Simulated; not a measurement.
# GeN₂+ (doublet): correlated methods under varied settings, part 2 of 2

Gaussian basis; the settings change from run to run. The steps go on from the part before.

## Step 7: CCSD(T) on UHF/cc-pVDZ

The input, in.yaml:

```yaml
crystal:
  periodic: [false, false, false]
  atoms:
    - {symbol: N, position_ang: [0.000000, 0.000000, 1.715500]}
    - {symbol: Ge, position_ang: [0.000000, 0.000000, 0.000000]}
    - {symbol: N, position_ang: [0.000000, 0.000000, -1.715500]}
basis:
  gaussian: {orbitals: cc-pVDZ}
total_charge: 1
magnetization: {spin_polarized: true, initial_magnetization: 1}
correlation: {method: ccsd_t, electrons: valence, diis_vectors: 12}
accuracy: high
output: {forces: true}
```

On the command line:

```console
dft run in.yaml --threads 1 --pin off --events-out ev --progress --plain --max-ram 2393MiB
```

The log of the run:

```text
Functional definition: HF
  name "HF"
  cite "Fock, Z. Phys. 61, 126 (1930) doi:10.1007/BF01340294"
  parent pbe
  exchange = exact_x
  correlation = 0
1106 factors; integrals over basis functions are off by at most 4.4e-9 eV
mean field evaluation 1: about -59413.3654 eV, gradient 2.2e1 eV
mean field evaluation 2: about -59413.3762 eV, gradient 2.2e1 eV
mean field evaluation 4: about -59417.3280 eV, gradient 3.9e0 eV
mean field evaluation 8: about -59417.9289 eV, gradient 2.7e-1 eV
mean field evaluation 16: about -59417.9362 eV, gradient 8.7e-3 eV
mean field evaluation 32: about -59421.7095 eV, gradient 2.4e-7 eV
mean field evaluation 64: about -59417.9362 eV, gradient 5.2e-3 eV
mean field evaluation 96: about -59417.9362 eV, gradient 3.8e-5 eV
mean field evaluation 128: about -59420.9553 eV, gradient 2.4e-4 eV
mean field evaluation 160: about -59420.0681 eV, gradient 7.4e0 eV
mean field evaluation 192: about -59421.6987 eV, gradient 6.9e-1 eV
mean field evaluation 224: about -59421.4744 eV, gradient 2.2e0 eV
mean field evaluation 256: about -59417.6275 eV, gradient 1.4e0 eV
mean field evaluation 288: about -59420.5685 eV, gradient 3.3e-2 eV
mean field evaluation 320: about -59414.6215 eV, gradient 2.8e1 eV
mean field evaluation 352: about -59421.4472 eV, gradient 4.1e-1 eV
mean field evaluation 384: about -59419.0406 eV, gradient 1.8e0 eV
mean field evaluation 416: about -59418.5859 eV, gradient 3.0e-1 eV
mean field evaluation 448: about -59420.9553 eV, gradient 1.3e-2 eV
mean field evaluation 480: about -59421.6562 eV, gradient 1.6e-1 eV
mean field evaluation 512: about -59417.5692 eV, gradient 3.5e0 eV
mean field evaluation 544: about -59421.7094 eV, gradient 1.5e-2 eV
mean field evaluation 576: about -59418.6564 eV, gradient 1.7e-2 eV
mean field evaluation 608: about -59420.6933 eV, gradient 7.1e-2 eV
mean field evaluation 640: about -59420.6556 eV, gradient 6.4e-1 eV
mean field evaluation 672: about -59420.5170 eV, gradient 2.7e0 eV
mean field evaluation 704: about -59421.1081 eV, gradient 1.4e0 eV
mean field evaluation 736: about -59419.9908 eV, gradient 5.3e-1 eV
mean field evaluation 768: about -59419.9353 eV, gradient 2.0e0 eV
mean field evaluation 800: about -59419.4673 eV, gradient 1.0e-1 eV
mean field evaluation 832: about -59418.6565 eV, gradient 2.4e-4 eV
mean field evaluation 864: about -59418.6594 eV, gradient 4.2e-3 eV
mean field evaluation 896: about -59418.6564 eV, gradient 2.4e-2 eV
mean field evaluation 928: about -59420.9553 eV, gradient 3.5e-3 eV
mean field evaluation 960: about -59417.7943 eV, gradient 4.9e-4 eV
mean field evaluation 992: about -59419.1712 eV, gradient 4.7e-2 eV
mean field evaluation 1024: about -59418.2842 eV, gradient 5.3e-4 eV
mean field evaluation 1056: about -59413.3786 eV, gradient 1.2e0 eV
mean field evaluation 1088: about -59414.6524 eV, gradient 2.9e-1 eV
mean field evaluation 1120: about -59417.9362 eV, gradient 1.1e-2 eV
mean field evaluation 1152: about -59417.7273 eV, gradient 5.1e0 eV
mean field evaluation 1184: about -59415.9464 eV, gradient 3.9e-3 eV
mean field evaluation 1216: about -59418.5287 eV, gradient 5.1e-1 eV
mean field evaluation 1248: about -59420.9538 eV, gradient 3.0e-1 eV
mean field evaluation 1280: about -59419.1719 eV, gradient 1.5e-1 eV
mean field evaluation 1312: about -59418.7178 eV, gradient 1.3e-3 eV
mean field evaluation 1344: about -59418.2842 eV, gradient 3.6e-2 eV
mean field evaluation 1376: about -59418.0398 eV, gradient 3.3e0 eV
mean field evaluation 1408: about -59421.4640 eV, gradient 4.1e-3 eV
mean field evaluation 1440: about -59418.2666 eV, gradient 6.0e-2 eV
mean field -59421.70945802 eV, -2183.7075451011 hartree, gradient 1.8e-8 eV, S^2 2.219873; 29 other end points of the search recorded, 0 dependent functions left out
determinant -59421.70945802 eV, -2183.7075451011 hartree, with singles and doubles -59431.31542168 eV, -2184.0605577544 hartree
determinant -59421.65794422 eV, -2183.7056520037 hartree, with singles and doubles -59431.12570687 eV, -2184.0535858637 hartree
determinant -59421.46401453 eV, -2183.6985252190 hartree, with singles and doubles -59431.26748639 eV, -2184.0587961649 hartree
determinant -59420.95525678 eV, -2183.6798287165 hartree, with singles and doubles -59430.66235011 eV, -2184.0365578167 hartree
determinant -59420.69354837 eV, -2183.6702111100 hartree, with singles and doubles -59430.30057061 eV, -2184.0232626653 hartree
determinant -59420.56856333 eV, -2183.6656179945 hartree, with singles and doubles -59430.44554794 eV, -2184.0285904839 hartree
determinant -59420.04663357 eV, -2183.6464374295 hartree, with singles and doubles -59429.77770984 eV, -2184.0040478863 hartree
determinant -59419.81110826 eV, -2183.6377820339 hartree, with singles and doubles -59429.41233316 eV, -2183.9906205410 hartree
determinant -59419.46793499 eV, -2183.6251706488 hartree, with singles and doubles -59429.49577359 eV, -2183.9936869204 hartree
determinant -59419.17127526 eV, -2183.6142686051 hartree, with singles and doubles -59428.77990031 eV, -2183.9673790625 hartree
determinant -59419.08748304 eV, -2183.6111892978 hartree, with singles and doubles -59430.25393228 eV, -2184.0215487383 hartree
determinant -59418.71780734 eV, -2183.5976039662 hartree, with singles and doubles -59429.52395205 eV, -2183.9947224599 hartree
determinant -59418.65942769 eV, -2183.5954585537 hartree, with singles and doubles -59427.23142280 eV, -2183.9104735636 hartree
determinant -59418.65646775 eV, -2183.5953497779 hartree, with singles and doubles -59428.86395396 eV, -2183.9704679773 hartree
determinant -59418.59916656 eV, -2183.5932439979 hartree, with singles and doubles -59429.55760640 eV, -2183.9959592343 hartree
determinant -59418.28422510 eV, -2183.5816701127 hartree, with singles and doubles -59429.04663845 eV, -2183.9771815084 hartree
determinant -59417.64262105 eV, -2183.5580915988 hartree, with singles and doubles -59428.69813657 eV, -2183.9643743007 hartree
determinant -59421.70945802 eV, -2183.7075451011 hartree, with singles and doubles -59431.35829432 eV, -2184.0621332949 hartree
determinant -59421.65794422 eV, -2183.7056520037 hartree, with singles and doubles -59431.24438929 eV, -2184.0579473619 hartree
determinant -59421.46401453 eV, -2183.6985252190 hartree, with singles and doubles -59431.31665153 eV, -2184.0606029506 hartree
determinant -59417.93623201 eV, -2183.5688816027 hartree, with singles and doubles -59430.41777174 eV, -2184.0275697276 hartree
11 core orbitals not correlated: weight in the atoms' cores, before any rotation towards them, 1.000 or more for the frozen orbitals, at most 0.000 for the correlated occupied ones
reference -59421.70945802 eV, -2183.7075451011 hartree; 12, 11 occupied and 32, 33 virtual orbitals, 1106 factors
second order -7.90994758 eV of doubles, -0.00000000 eV of singles
cycle   1  -9.64882829 eV  change    8.0e-6 eV  update   5.5e-6
cycle   2  -9.64882290 eV  change    5.4e-6 eV  update   4.7e-6
cycle   3  -9.64880729 eV  change    1.6e-5 eV  update   3.7e-6
cycle   4  -9.64880662 eV  change    6.6e-7 eV  update   1.5e-6
cycle   5  -9.64880819 eV  change   -1.6e-6 eV  update   9.2e-7
cycle   6  -9.64880932 eV  change   -1.1e-6 eV  update   6.0e-7
cycle   7  -9.64880998 eV  change   -6.6e-7 eV  update   2.8e-7
cycle   8  -9.64881015 eV  change   -1.7e-7 eV  update   1.4e-7
cycle   9  -9.64881016 eV  change   -7.7e-9 eV  update   8.3e-8
cycle  10  -9.64881032 eV  change   -1.6e-7 eV  update   6.4e-8
cycle  11  -9.64881000 eV  change    3.2e-7 eV  update   1.4e-7
cycle  12  -9.64880970 eV  change    3.0e-7 eV  update   8.4e-8
cycle  13  -9.64880965 eV  change    4.7e-8 eV  update   4.7e-8
cycle  14  -9.64880962 eV  change    3.4e-8 eV  update   3.0e-8
cycle  15  -9.64880960 eV  change    1.8e-8 eV  update   1.9e-8
cycle  16  -9.64880960 eV  change    5.7e-9 eV  update   1.2e-8
cycle  17  -9.64880960 eV  change   -4.0e-9 eV  update   7.9e-9
cycle  18  -9.64880961 eV  change   -1.2e-8 eV  update   5.7e-9
cycle  19  -9.64880962 eV  change   -6.7e-9 eV  update   3.9e-9
cycle  20  -9.64880962 eV  change  -5.8e-10 eV  update   2.3e-9
perturbative correction -0.54895862 eV, -0.0201738571 hartree
the calculation of the forces begins
WARN: the results are in doubt because the forces break the atoms' symmetry
Total energy: -59431.90722626 eV, -2184.0823061715 hartree
Atom 0 at     0.000000     0.000000     1.715500 Å, force     0.000000     0.000000     2.203775 eV/Å
Atom 1 at     0.000000     0.000000     0.000000 Å, force     0.000000    -0.000000     1.657526 eV/Å
Atom 2 at     0.000000     0.000000    -1.715500 Å, force    -0.000000    -0.000000    -3.861301 eV/Å
Dipole moment:    -0.000000     0.000000    -0.099829 e Å
In doubt: the forces break the atoms' symmetry
```

It took 1.9 min on 1 thread of Arm Neoverse V1, shared host; peak memory 0.35 GiB.

From the report: ⟨S²⟩ of the determinant 2.220 (pure doublet: 0.75); correlation -10.1978 eV; T1 0.059; largest double amplitude 0.14. The determinant is far from a pure spin state, so its energy mixes those of several spin states (harmless only where they are near-degenerate, as at dissociation). The program marks this result as in doubt; its last lines say why.

## Step 8: The runs in one table

 † marks a result that the program doubts.

| level | correlated | functions | energy (eV) | time |
| --- | --- | --- | --- | --- |
| MP2 on UHF/cc-pVDZ † | outside noble gas | 55 | -59429.0901 | 5.5 s |
| MP2 on ROHF/cc-pVDZ | valence | 55 | -59428.9788 | 10 s |
| HF/6-31G* † |  | 65 | -59411.7072 | 4.3 s |
| NEVPT4(SD)(5,3)/STO-3G † | all | 28 | -58748.3863 | 3 s |
| BCCD/6-31G (beside a point charge, on r2SCAN orbitals) † | valence | 47 | -59419.6184 | 35 s |
| CCSD(T) on UHF/cc-pVDZ † | valence | 55 | -59431.9072 | 1.9 min |

## Step 9: What came out

This closing draws on all 2 parts.

| quantity | value |
| --- | --- |
| runs | 6 |
| quickest | NEVPT4(SD)(5,3)/STO-3G †, 3 s |
| slowest | CCSD(T) on UHF/cc-pVDZ †, 1.9 min |

In words: Total energies in different bases, with other cores or another treatment of relativity can't be set against each other. CCSD(T) on UHF/cc-pVDZ † took 37 times as long as NEVPT4(SD)(5,3)/STO-3G †; the jobs differ in more than the method.
